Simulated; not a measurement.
**CsGa7: a trial structure relaxed**

Aim: relax CsGa7 from this start, structure reported for this formula (R-3m, No. 166), and see where it ends.

Method: DFT PBE, scalar-relativistic, plane waves, PAW.

## 1. Starting point

It takes space group R-3m (No. 166, trigonal). Conventional cell: a = 6.620 Å, b = 6.620 Å, c = 29.045 Å, α = 90.00°, β = 90.00°, γ = 120.00°. Cs (site symmetry 3m) is surrounded by 18 Ga at 3.76 to 4.31 Å and 3 Cs at 4.17 Å. Around Ga (site symmetry 3m) lie 4 Ga at 2.31 to 2.64 Å. Around Ga (site symmetry m) lie 6 Ga at 2.64 to 2.84 Å. Around Ga (site symmetry m) lie 7 Ga at 2.55 to 2.84 Å.

Coordinates:

```
CELL_PARAMETERS angstrom
3.31000 1.91103 9.68167
-3.31000 1.91103 9.68167
0.00000 -3.82206 9.68167
ATOMIC_POSITIONS crystal
Cs 0.80470 0.80470 0.80470
Cs 0.19530 0.19530 0.19530
Ga 0.46020 0.46020 0.46020
Ga 0.53980 0.53980 0.53980
Ga 0.21740 0.79740 0.21740
Ga 0.21740 0.21740 0.79740
Ga 0.79740 0.21740 0.21740
Ga 0.78260 0.20260 0.78260
Ga 0.20260 0.78260 0.78260
Ga 0.78260 0.78260 0.20260
Ga 0.81180 0.42680 0.81180
Ga 0.81180 0.81180 0.42680
Ga 0.42680 0.81180 0.81180
Ga 0.18820 0.57320 0.18820
Ga 0.57320 0.18820 0.18820
Ga 0.18820 0.18820 0.57320
```

## 2. Probe: one point at the start

Contents of input.yaml:

```yaml
crystal:
  lattice:
    - [3.3100003955, 1.9110296194, 9.68167]
    - [-3.3100003955, 1.9110296194, 9.68167]
    - [0.0, -3.8220592388, 9.68167]
  atoms:
    - { symbol: Cs, position: [0.8047, 0.8047, 0.8047] }
    - { symbol: Cs, position: [0.1953, 0.1953, 0.1953] }
    - { symbol: Ga, position: [0.4602, 0.4602, 0.4602] }
    - { symbol: Ga, position: [0.5398, 0.5398, 0.5398] }
    - { symbol: Ga, position: [0.2174, 0.7974, 0.2174] }
    - { symbol: Ga, position: [0.2174, 0.2174, 0.7974] }
    - { symbol: Ga, position: [0.7974, 0.2174, 0.2174] }
    - { symbol: Ga, position: [0.7826, 0.2026, 0.7826] }
    - { symbol: Ga, position: [0.2026, 0.7826, 0.7826] }
    - { symbol: Ga, position: [0.7826, 0.7826, 0.2026] }
    - { symbol: Ga, position: [0.8118, 0.4268, 0.8118] }
    - { symbol: Ga, position: [0.8118, 0.8118, 0.4268] }
    - { symbol: Ga, position: [0.4268, 0.8118, 0.8118] }
    - { symbol: Ga, position: [0.1882, 0.5732, 0.1882] }
    - { symbol: Ga, position: [0.5732, 0.1882, 0.1882] }
    - { symbol: Ga, position: [0.1882, 0.1882, 0.5732] }
basis:
  ecutwfc: 420
kpoints:
  mp_grid: { grid: [3, 3, 3] }
hamiltonian:
  xc: pbe
scf:
  occupations: { method: gaussian, width: 0.1 }
  lower_state_search: "off"
output:
  forces: true
  stress: true
  eigenvalues: true
```

Command:

```
dft run input.yaml --threads 1 --pin off --max-ram 2560MiB --backend cpu --events-out ev --progress --plain --runs-dir out
```

What it wrote (excerpt; [...] marks lines left out):

```text
[...]
SCF converged after 7 iterations
Free energy (F): -64305.324059 eV
[...]
E sigma→0 (E₀):  -64305.314969 eV
Entropy (-TS):   -0.018180 eV (-1.136 meV/atom)
Fermi energy:    8.717621 eV
[...]
--- Forces (eV/Å), atoms counted from 1 ---
  atom   1  Cs     0.00000000     0.00000000     0.09700119
  atom   2  Cs    -0.00000000    -0.00000000    -0.09700119
  atom   3  Ga    -0.00000000    -0.00000000    -1.94222348
  atom   4  Ga     0.00000000     0.00000000     1.94222348
  atom   5  Ga     0.12060120    -0.06962913    -0.15801552
  atom   6  Ga     0.00000000     0.13925827    -0.15801552
  atom   7  Ga    -0.12060120    -0.06962913    -0.15801552
  atom   8  Ga    -0.12060120     0.06962913     0.15801552
[...]
--- Stress (GPa, compression-positive) ---
        2.673693      -0.000000       0.000000
       -0.000000       2.673693      -0.000000
        0.000000      -0.000000       0.982951
  P = ⅓ Tr σ = 2.1101 GPa (21.101 kbar)
--- Band table (eV; the first three rows and the last of 6) ---
[...]
```

It took 13 s on 1 thread of Arm Neoverse V2, shared host; peak memory 0.72 GiB.

Read-out: pressure 2.1 GPa, largest force 1.94 eV/Å, gap on this mesh none (metal). Stress or forces are large, so a loose relaxation on a coarse mesh comes first.

## 3. A loose first relaxation

input.yaml: that of step 2 with these lines changed.

```diff
@@ -35 +35,6 @@
   eigenvalues: true
+relax:
+  adjacent_minimum: "off"
+  f_tol: 0.04
+  max_steps: 70
+  cell: { stress_tol: 0.4 }
```

Command:

```
dft run input.yaml --threads 1 --pin off --max-ram 2560MiB --backend cpu --events-out ev --progress --plain --runs-dir out
```

What it wrote:

```text
Warning: RAYON_NUM_THREADS=1 ignored (pool sized by the plan → 1); use --threads N
basis.fft_grid_basis auto: the FFT boxes are laid along the combinations [[1, 0, -1], [0, 1, -1], [0, 0, 1]] of the cell's own vectors, 6.620, 6.620 and 10.409 Å long. The dense box has 45×45×72 points. Along the cell's own vectors, as sized, it would have 72×72×72, 2.56 times as many. Of the 12 symmetry operations that the crystal satisfies within crystal.symmetry.tolerance (time reversal apart; of a slab, those that keep its plane) the dense box along the cell's own vectors carries 12, and the one as laid loses 8 of those. basis.fft_grid_basis: typed keeps the cell's own vectors: state it where this run's energies or levels are differenced outside the engine with another run's, or held beside a run that keeps those vectors.
Engine: dft, aarch64-unknown-linux-gnu
Pseudopotentials: kind: paw
Pseudopotential: Cs, paw, valence charge 9, recommended cutoff 420 eV (normal), Cs.paw
Pseudopotential: Ga, paw, valence charge 13, recommended cutoff 420 eV (normal), Ga.paw
Functional definition: PBE
  parameter kappa = 0.804
  parameter beta = 0.06672455060314922
  exchange = pbe_x(kappa = kappa, mu = beta*pi^2/3)
  correlation = pbe_c(beta = beta)
Crystal: 16 atoms, lattice volume = 367.449 Å³
Basis set: ecut = 420 eV, 7173 PW (Γ), FFT grids on a1−a3, a2−a3, a3, exchange–correlation on 90×90×144 points (8 copies of the dense FFT grid, shifted against one another)
Bands: 120, of which v1, the nominal top of the filled ones, is band 100 counted from 1 (99 counted from 0)
Symmetry: 12 space group operations
Space group: R-3m (ITA 166), of the structure as read, at distance tolerance 7.2e-5 Å
k-points: 6 of 27
Non-local potential: Cs, projectors of the file, l = 0: 3, l = 1: 2, l = 2: 2, l = 3: 2
Non-local potential: Ga, projectors of the file, l = 0: 2, l = 1: 2, l = 2: 3, l = 3: 1
PAW form: soft (Blöchl's): semilocal exchange-correlation on the pseudo side does not see the compensation charge
PAW one-centre angular grid: Cs, 194 points (default); XC on 64 Gauss nodes
PAW one-centre angular grid: Ga, 590 points (default); XC on 64 Gauss nodes
Initial density: superposition of atomic densities (neutral atoms: chi_scale 0, normalization atom), corrected by the library's trained network
Initial wavefunctions: pseudopotential atomic-orbital guess
Functional: x = pbe(κ = 0.804, μ = 0.2195149727645171), c = pbe(β = 0.06672455060314922)
SCF iter   1: F=—  HF=-64305.328548 eV  |F-HF|=—  |Δ(HF+E_count)|=         —  Δρ=1.64e-3  dr2=1.55e-2  ethr=1.77e-3  ⟨swp⟩=7.3  Hψ=3053  notcnv=0  defer=7
preconditioner: auto → LDOS  [insulator: Δε(μ)=0.503 eV  Ē_g=15.175 eV  σ=0.100 eV  W_gap=0.63  n_scr=102 (ndim 8)  ℏωp=27.4 eV  f_vac=0.013  D(μ)=3.85/eV (n_scr^D=16)  ε∞_Penn≈4.3  β→1.0]
SCF iter   2: F=—  HF=-64305.325296 eV  |F-HF|=—  |Δ(HF+E_count)|=   3.25e-3  Δρ=7.31e-4  dr2=4.03e-3  ethr=7.76e-6  ⟨swp⟩=2.0  Hψ=1422  notcnv=0  defer=9
SCF iter   3: F=—  HF=-64305.324409 eV  |F-HF|=—  |Δ(HF+E_count)|=   8.86e-4  Δρ=3.80e-4  dr2=8.93e-4  ethr=2.01e-6  ⟨swp⟩=2.0  Hψ=1236  notcnv=0  defer=9
SCF iter   4: F=—  HF=-64305.324078 eV  |F-HF|=—  |Δ(HF+E_count)|=   3.31e-4  Δρ=9.19e-5  dr2=6.61e-5  ethr=4.47e-7  ⟨swp⟩=2.0  Hψ=1235  notcnv=0  defer=9
SCF iter   5: F=—  HF=-64305.324059 eV  |F-HF|=—  |Δ(HF+E_count)|=   1.85e-5  Δρ=3.27e-5  dr2=4.33e-6  ethr=3.31e-8  ⟨swp⟩=2.0  Hψ=1236  notcnv=0  defer=9
SCF iter   6: F=—  HF=-64305.324059 eV  |F-HF|=—  |Δ(HF+E_count)|=   5.95e-7  Δρ=9.01e-6  dr2=4.07e-7  ethr=2.17e-9  ⟨swp⟩=2.0  Hψ=1236  notcnv=0  defer=9
SCF iter   7: F=-64305.324059 eV  HF=-64305.324059 eV  |F-HF|=4.28e-9  |Δ(HF+E_count)|=   2.79e-7  Δρ=3.21e-6  dr2=7.13e-8  ethr=5.00e-11  ⟨swp⟩=10.7  Hψ=3496  notcnv=0
SCF 1 converged in 7 iterations: F = -64305.324059 eV  dr2 = 7.13e-8
relax step   1: F+E_penalty+E_count = -64305.32405917 eV  Δ(F+E_penalty+E_count) = +0.000e0 eV  max|allowed force component| = 1.942e0 eV/Å  Δτ_max = 0.0000 Å  P = +2.110 GPa  Ω = 367.449 Å³  (7 SCF iters, dr2 threshold 1.00e-7 eV, accepted)
[... from here on, the SCF cycles and remarks between the steps are left out ...]
relax step   2: F+E_penalty+E_count = -64305.75462836 eV  Δ(F+E_penalty+E_count) = -4.306e-1 eV  max|allowed force component| = 7.246e-1 eV/Å  Δτ_max = 0.0826 Å  P = +0.894 GPa  Ω = 376.613 Å³  energy of the carried Pulay correction = -2.001e-3 eV  (6 SCF iters, dr2 threshold 1.60e-6 eV, accepted)
relax step   3: F+E_penalty+E_count = -64305.75841884 eV  Δ(F+E_penalty+E_count) = -3.790e-3 eV  max|allowed force component| = 2.238e-1 eV/Å  Δτ_max = 0.0602 Å  P = -0.887 GPa  Ω = 392.364 Å³  energy of the carried Pulay correction = -5.328e-3 eV  (7 SCF iters, dr2 threshold 1.60e-6 eV, accepted)
relax step   4: F+E_penalty+E_count = -64305.83651468 eV  Δ(F+E_penalty+E_count) = -7.810e-2 eV  max|allowed force component| = 1.451e-1 eV/Å  Δτ_max = 0.0475 Å  P = -0.125 GPa  Ω = 386.352 Å³  energy of the carried Pulay correction = -4.074e-3 eV  (6 SCF iters, dr2 threshold 1.60e-6 eV, accepted)
relax step   5: F+E_penalty+E_count = -64305.83553575 eV  Δ(F+E_penalty+E_count) = +9.789e-4 eV  max|allowed force component| = 1.049e-1 eV/Å  Δτ_max = 0.0387 Å  P = -0.013 GPa  Ω = 386.501 Å³  energy of the carried Pulay correction = -4.106e-3 eV  (6 SCF iters, dr2 threshold 1.32e-6 eV, rejected (line search))
relax step   6: F+E_penalty+E_count = -64305.84223878 eV  Δ(F+E_penalty+E_count) = -5.724e-3 eV  max|allowed force component| = 7.826e-3 eV/Å  Δτ_max = 0.0194 Å  P = +0.006 GPa  Ω = 385.797 Å³  energy of the carried Pulay correction = -3.958e-3 eV  (8 SCF iters, accepted)
relax step   7: F+E_penalty+E_count = -64305.84575913 eV  Δ(F+E_penalty+E_count) = -3.520e-3 eV  max|allowed force component| = 7.877e-3 eV/Å  Δτ_max = 0.0000 Å  P = +0.001 GPa  Ω = 385.797 Å³  stress off target by 2.44e-2 GPa  SCF on the basis re-selected at this cell (its energy is not comparable with the rows above)  (6 SCF iters)
basis re-selected at this cell: Δ(F+E_penalty+E_count) = -3.520e-3 eV, ΔP = -0.006 GPa vs the last step (what re-selecting the basis moved, of the pressure what is left beyond the Pulay correction that the steps carried, after the strain that the cell walked since its last selection, with what the two solves' SCF thresholds leave and, on support functions, any second-order correction that the steps lacked; it is no measure of the basis error at this ecutwfc). The dense FFT grid was sized anew with the basis: this SCF ran on 48×48×72 points, the steps before it on 45×45×72, so part of this shift can come from that change (see relax.cell in the input reference). This SCF's stress stands 2.44e-2 GPa from its target on what of the cell is left free (relax.cell.stress_tol is 4.00e-1 GPa) and its largest allowed force component is 7.88e-3 eV/Å (relax.f_tol is 4.00e-2 eV/Å): within both
SCF converged after 6 iterations
Free energy (F): -64305.845759 eV
Harris-Foulkes:  -64305.845759 eV  (|F-HF|=2.74e-8)
Internal energy: -64305.830284 eV  (E = F + TS)
E sigma→0 (E₀):  -64305.838022 eV
Entropy (-TS):   -0.015475 eV (-0.967 meV/atom)
Fermi energy:    8.003396 eV
--- Per-component energies (eV) ---
  E_band       = -859.947412
  E_kinetic    = 1896.896156
  E_local      = -34079.549577  (includes V_loc(G=0)·N_el)
  E_nonlocal   = 5977.482215
  E_hartree    = 16077.671550
  E_xc         = -1318.091682
  E_vxc        = -1066.127946  (∫ρ·V_xc dr)
  E_paw        = -37944.649287  (= ΣΔE_a)
  E_vpaw       = -5744.001516  (= ΣTr[D̂ρ^β])
  E_aug_tail   = -0.001640  (compensation charges beyond the density's cutoff)
  E_ewald      = -14915.588020
  E_smearing   = -0.015475  (= −TS)
  E_closure    = 0.000000  (closes the sum)
  Σ components = -64305.845759   (vs F -64305.845759, Δ=0.00e0)
--- Forces (eV/Å), atoms counted from 1 ---
  atom   1  Cs     0.00000000    -0.00000000    -0.00235678
  atom   2  Cs    -0.00000000    -0.00000000     0.00235678
  atom   3  Ga    -0.00000000    -0.00000000    -0.00437757
  atom   4  Ga     0.00000000     0.00000000     0.00437757
  atom   5  Ga    -0.00247750     0.00143038    -0.00787750
  atom   6  Ga     0.00000000    -0.00286077    -0.00787750
  atom   7  Ga     0.00247750     0.00143038    -0.00787750
  atom   8  Ga     0.00247750    -0.00143038     0.00787750
  atom   9  Ga    -0.00247750    -0.00143038     0.00787750
  atom  10  Ga    -0.00000000     0.00286077     0.00787750
  atom  11  Ga    -0.00179684     0.00103741    -0.00375520
  atom  12  Ga    -0.00000000    -0.00207481    -0.00375520
  atom  13  Ga     0.00179684     0.00103741    -0.00375520
  atom  14  Ga     0.00179684    -0.00103741     0.00375520
  atom  15  Ga    -0.00179684    -0.00103741     0.00375520
  atom  16  Ga     0.00000000     0.00207481     0.00375520
  max |Σ_I F_I| component: 1.78e-17 eV/Å
--- Stress (GPa, compression-positive) ---
        0.013049      -0.000000       0.000000
       -0.000000       0.013049       0.000000
        0.000000       0.000000      -0.024431
  P = ⅓ Tr σ = 0.0006 GPa (0.006 kbar)
--- Band table (eV; the first three rows and the last of 6) ---
  k-point 0: bands = ["-14.4873", "-14.4040", "-7.1801", "-7.1599", "-7.1599", "-7.1189", "-7.0869", "-7.0869", "-7.0555", "-7.0548", "-7.0548", "-7.0521", "-7.0521", "-7.0446", "-6.9983", "-6.9748", "-6.9441", "-6.9441", "-6.9356", "-6.9199", "-6.9098", "-6.9098", "-6.8869", "-6.8728", "-6.8728", "-6.8715", "-6.8715", "-6.8652", "-6.8124", "-6.8124", "-6.8090", "-6.8090", "-6.8074", "-6.8069", "-6.8069", "-6.7953", "-6.7953", "-6.7844", "-6.7805", "-6.7805", "-6.7468", "-6.7384", "-6.7335", "-6.7335", "-6.6921", "-6.6921", "-6.6898", "-6.6832", "-6.6832", "-6.6748", "-6.6642", "-6.6642", "-6.6305", "-6.6305", "-6.6223", "-6.6223", "-6.6077", "-6.6071", "-6.6010", "-6.6010", "-6.5954", "-6.5739", "-6.5739", "-6.5691", "-6.5691", "-6.5687", "-6.5468", "-6.5043", "-6.5043", "-6.4889", "-6.4767", "-6.4767", "-2.6570", "-1.7055", "-1.5771", "-1.5771", "-1.3559", "-1.2116", "-1.2116", "-0.0038", "0.6112", "0.8948", "0.8948", "2.0892", "2.3044", "2.3044", "2.3061", "3.0684", "3.0684", "3.4594", "4.5050", "4.5050", "4.9258", "5.8263", "6.2225", "6.3232", "6.3232", "6.9377", "6.9377", "8.7506", "8.7506", "9.1877", "9.4795", "9.9184", "9.9184", "10.0603", "10.3703", "11.2025", "11.2025", "11.7681", "11.7681", "11.9907", "12.1044", "12.1730", "12.1730", "12.2210", "12.2210", "12.3183", "12.9313", "12.9983"]
[... 3 lines left out ...]
--- Relaxed structure (6 steps of the walk, 5 accepted, 1 SCFs on fresh bases) ---
  F+E_penalty+E_count = -64305.84575913 eV   max|allowed force component| = 7.877e-3 eV/Å   (the final SCF, on the basis selected at the relaxed cell)
  cell:  # Å, volume = 385.7966 Å³
    - [3.381282307347625, 1.9521842503532705, 9.741031001763663]
    - [-3.381282307347625, 1.9521842503532705, 9.741031001763663]
    - [-4.121185445790718e-33, -3.904368500706541, 9.741031001763663]
  atoms:
    - { symbol: Cs, position: [0.8057445350007969, 0.8057445350007969, 0.8057445350007969] }
    - { symbol: Cs, position: [0.194255464999203, 0.194255464999203, 0.194255464999203] }
    - { symbol: Ga, position: [0.45512072941629816, 0.45512072941629816, 0.45512072941629816] }
    - { symbol: Ga, position: [0.5448792705837018, 0.5448792705837018, 0.5448792705837018] }
    - { symbol: Ga, position: [0.21619788382535332, 0.7945037105514616, 0.21619788382535335] }
    - { symbol: Ga, position: [0.21619788382535335, 0.21619788382535335, 0.7945037105514616] }
    - { symbol: Ga, position: [0.7945037105514616, 0.21619788382535332, 0.21619788382535335] }
    - { symbol: Ga, position: [0.7838021161746466, 0.20549628944853826, 0.7838021161746467] }
    - { symbol: Ga, position: [0.20549628944853826, 0.7838021161746466, 0.7838021161746467] }
    - { symbol: Ga, position: [0.7838021161746467, 0.7838021161746467, 0.20549628944853826] }
    - { symbol: Ga, position: [0.8175520582446425, 0.4198577369702967, 0.8175520582446425] }
    - { symbol: Ga, position: [0.8175520582446426, 0.8175520582446426, 0.4198577369702969] }
    - { symbol: Ga, position: [0.4198577369702967, 0.8175520582446425, 0.8175520582446425] }
    - { symbol: Ga, position: [0.18244794175535733, 0.5801422630297033, 0.18244794175535736] }
    - { symbol: Ga, position: [0.5801422630297033, 0.18244794175535733, 0.18244794175535736] }
    - { symbol: Ga, position: [0.1824479417553573, 0.1824479417553573, 0.5801422630297032] }
```

It took 2 min on 1 thread of Arm Neoverse V2, shared host; peak memory 0.77 GiB.

Step by step:

```
step  E - E(step 1) (eV/cell)  largest force component (eV/Å)  pressure (GPa)  volume (Å³)
   1                   0.0000                          1.9422            2.11       367.45
   2                  -0.4306                          0.7247            0.89       376.61
   3                  -0.4344                          0.2238           -0.89       392.36
   4                  -0.5125                          0.1451           -0.12       386.35
   5                  -0.5115                          0.1049           -0.01       386.50
   6                  -0.5182                          0.0078            0.01       385.80
   7                  -0.5217                          0.0079            0.00       385.80
```

Step 1 is the start. Step 7 repeats the geometry before it on a plane-wave basis chosen anew for that cell, so its energy need not be comparable with the rows above. Step 5 was tried and not accepted.

|  | before | after | change |
| --- | --- | --- | --- |
| a (Å) | 10.409 | 10.494 | +0.8 % |
| b (Å) | 10.409 | 10.494 | +0.8 % |
| c (Å) | 10.409 | 10.494 | +0.8 % |
| α (°) | 37.08 | 37.59 | +1.4 % |
| β (°) | 37.08 | 37.59 | +1.4 % |
| γ (°) | 37.08 | 37.59 | +1.4 % |
| volume (Å³/atom) | 22.97 | 24.11 | +5.0 % |
| shortest distance (Å) | 2.312 | 2.584 | +11.8 % |
| space group (0.01 Å) | R-3m | R-3m | same |

The run keeps the 12 symmetry operations of the start, so it could not have lowered the symmetry.

(Continued in part 2 of 2.)
